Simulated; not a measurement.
Runs of the program on CaPb. It takes space group P4/mmm (No. 123, tetragonal). The conventional cell has a = 3.567 Å, b = 3.567 Å, c = 4.628 Å, α = 90.00°, β = 90.00°, γ = 90.00°. Pb (site symmetry 4/mmm) is surrounded by 8 Ca at 3.42 Å and 4 Pb at 3.57 Å. Ca (site symmetry 4/mmm) is surrounded by 8 Pb at 3.42 Å and 4 Ca at 3.57 Å. The cell comes from a database or a generator and needn't be the stable form of this composition.

| task | level | spin | k mesh | cutoff (eV) | smearing | points for each segment of the path | gap on the mesh (eV) | pressure (GPa) |
| --- | --- | --- | --- | --- | --- | --- | --- | --- |
| single point | RPBE | off | 8 × 8 × 6 | 420 | gaussian 0.1 eV | - | none | 2.5 |
| density of states | r2SCAN+D3(BJ) | SOC, no magnetisation | 6 × 6 × 5 | 500 | fermi-dirac 0.1 eV | - | none | (a) |
| band structure | LDA | off | 8 × 8 × 6 | 420 | gaussian 0.05 eV | 14 | none | -3.0 |
| single point | PBE | off | 8 × 8 × 6 | 420 | gaussian 0.05 eV | - | none | 0.9 |

Alike in all rows: potentials or basis built-in PAW; cell as given.

Fill in the values left out.

(a) -1.2.

Caveats: the PAW data sets come from PBE, with cores solved anew for the run's functional, which leaves a small shift of forces and pressure (some runs); pairwise dispersion overbinds metals, which lowers pressure and volume (some runs); the dispersion damping was fitted for another functional or another form of the correction (some runs); spin-orbit coupling is left out, which moves the levels of the heavy elements (some runs).

A k mesh can miss the band edges, and rows without SOC leave out spin-orbit coupling on Pb.

A gap of «none» marks a metal or a gap under the smearing width.

Timing: 4 timed runs behind this (inputs of 2 atoms) took 1.8 to 47 s of wall time each, on one thread of Intel Xeon at 2.3 GHz. Among them: PBE single point, 1.8 s; RPBE single point, 2 s; LDA band structure, 5.1 s. Launch command: `dft run input.yaml --threads 1 --pin off --max-ram 3584MiB --backend cpu --events-out ev --progress --plain --runs-dir out`. Each time covers all that its run computed. The hosts were shared, and the program was a development build.
